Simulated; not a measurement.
# Ionising samarium step by step, Sm to Sm¹¹⁺

Aim: the successive ionisation energies of samarium, each ion in the ground configuration that NIST lists, set against the tabulated values. Each value is a difference of total energies (Δ-SCF).

Program: a radial shooting solver on a logarithmic mesh, Libxc functionals. Level of theory: Dirac Kohn-Sham, PBE, spin-unpolarised, spherical densities, point nucleus; open shells fill j = l - 1/2 first. These are calculated values, not measurements, unless marked.

### 1 What is computed

| Property | Result |
| --- | --- |
| element | samarium (Z = 62) |
| charges | 0 to 11 |
| first configuration | [Xe] 4f6 6s2 |
| last configuration | [Kr] 4d10 4f3 5s2 |

### 2 Sm, [Xe] 4f6 6s2

Settings of this run:

```text
Z 62
configuration [Xe] 4f6 6s2
relativity Dirac
functional pbe,pbe
spin unpolarised
j_filling energy
nucleus point
c 137.035999084
```

### 3 Sm⁺, [Xe] 4f6 6s1

Changes since step 2:

```diff
@@ -1,3 +1,3 @@
 Z 62
-configuration [Xe] 4f6 6s2
+configuration [Xe] 4f6 6s1
 relativity Dirac
```

### 4 Sm²⁺, [Xe] 4f6

Changes since step 3:

```diff
@@ -1,3 +1,3 @@
 Z 62
-configuration [Xe] 4f6 6s1
+configuration [Xe] 4f6
 relativity Dirac
```

### 5 Sm³⁺, [Xe] 4f5

Changes since step 4:

```diff
@@ -1,3 +1,3 @@
 Z 62
-configuration [Xe] 4f6
+configuration [Xe] 4f5
 relativity Dirac
```

### 6 Sm⁴⁺, [Xe] 4f4

Changes since step 5:

```diff
@@ -1,3 +1,3 @@
 Z 62
-configuration [Xe] 4f5
+configuration [Xe] 4f4
 relativity Dirac
```

### 7 Sm⁵⁺, [Xe] 4f3

Changes since step 6:

```diff
@@ -1,3 +1,3 @@
 Z 62
-configuration [Xe] 4f4
+configuration [Xe] 4f3
 relativity Dirac
```

### 8 Sm⁶⁺, [Kr] 4d10 4f4 5s2 5p4

Changes since step 7:

```diff
@@ -1,3 +1,3 @@
 Z 62
-configuration [Xe] 4f3
+configuration [Kr] 4d10 4f4 5s2 5p4
 relativity Dirac
```

### 9 Sm⁷⁺, [Kr] 4d10 4f4 5s2 5p3

Settings of this run:

```text
Z 62
configuration [Kr] 4d10 4f4 5s2 5p3
relativity Dirac
functional pbe,pbe
spin unpolarised
j_filling energy
nucleus point
c 137.035999084
```

### 10 Sm⁸⁺, [Kr] 4d10 4f4 5s2 5p2

Settings of this run:

```text
Z 62
configuration [Kr] 4d10 4f4 5s2 5p2
relativity Dirac
functional pbe,pbe
spin unpolarised
j_filling energy
nucleus point
c 137.035999084
```

### 11 Sm⁹⁺, [Kr] 4d10 4f4 5s2 5p1

Settings of this run:

```text
Z 62
configuration [Kr] 4d10 4f4 5s2 5p1
relativity Dirac
functional pbe,pbe
spin unpolarised
j_filling energy
nucleus point
c 137.035999084
```

### 12 Sm¹⁰⁺, [Kr] 4d10 4f4 5s2

Settings of this run:

```text
Z 62
configuration [Kr] 4d10 4f4 5s2 5p0 6s0
relativity Dirac
functional pbe,pbe
spin unpolarised
j_filling energy
nucleus point
c 137.035999084
```

### 13 Sm¹¹⁺, [Kr] 4d10 4f3 5s2

Settings of this run:

```text
Z 62
configuration [Kr] 4d10 4f3 5s2
relativity Dirac
functional pbe,pbe
spin unpolarised
j_filling energy
nucleus point
c 137.035999084
```

What does the calculation give? Wanted: for each run, species; configuration; Δ-SCF; −ε(HOMO); NIST; error.

The runs gave:

```tsv
species	configuration	Δ-SCF (eV)	−ε(HOMO) (eV)	NIST (eV)	error (%)
Sm	[Xe] 4f6 6s2	5.941	2.563	5.644 (exp.)	+5.3
Sm⁺	[Xe] 4f6 6s1	11.078	8.409	11.08 (semi-emp.)	+0.0
Sm²⁺	[Xe] 4f6	23.922	15.800	23.6 (semi-emp.)	+1.6
Sm³⁺	[Xe] 4f5	42.108	32.564	41.6 (semi-emp.)	+1.1
Sm⁴⁺	[Xe] 4f4	62.743	52.055	62.7 (semi-emp.)	+0.1
Sm⁵⁺	[Xe] 4f3	92.463	73.776	87 (theory)	+6.3
Sm⁶⁺	[Kr] 4d10 4f4 5s2 5p4	99.394	84.302	103 (theory)	-3.5
Sm⁷⁺	[Kr] 4d10 4f4 5s2 5p3	114.48	101.44	118 (theory)	-3.0
Sm⁸⁺	[Kr] 4d10 4f4 5s2 5p2	135.67	119.21	141 (theory)	-3.8
Sm⁹⁺	[Kr] 4d10 4f4 5s2 5p1	152.07	138.05	158 (theory)	-3.8
Sm¹⁰⁺	[Kr] 4d10 4f4 5s2	171.00	157.47	179 (theory)	-4.5
```

**Reading.** Reference values: NIST Atomic Spectra Database (exp. measured, semi-emp. semi-empirical, theory a theoretical value adopted there). Per unit of the charge left behind, the cost jumps most at Sm²⁺ ([Xe] 4f6): from 11.078 to 23.922 eV. There the highest level belongs to another shell. The Δ-SCF values miss the measured or semi-empirical entries by +1.6 % in the signed mean; the largest miss is +5.3 % (Sm). Minus the highest eigenvalue gives 43 to 92 % of the Δ-SCF value along the ladder. Spin polarisation and multiplet splitting are left out, so open shells lie too high by an amount that depends on their filling.

**Sources of the measured values.**

From NIST Atomic Spectra Database: ionisation energy of Sm 5.64372 eV.

Timing: 12 timed runs behind this took 0.15 to 3.5 s of wall time each (median 0.16 s), on one thread (processor not recorded).
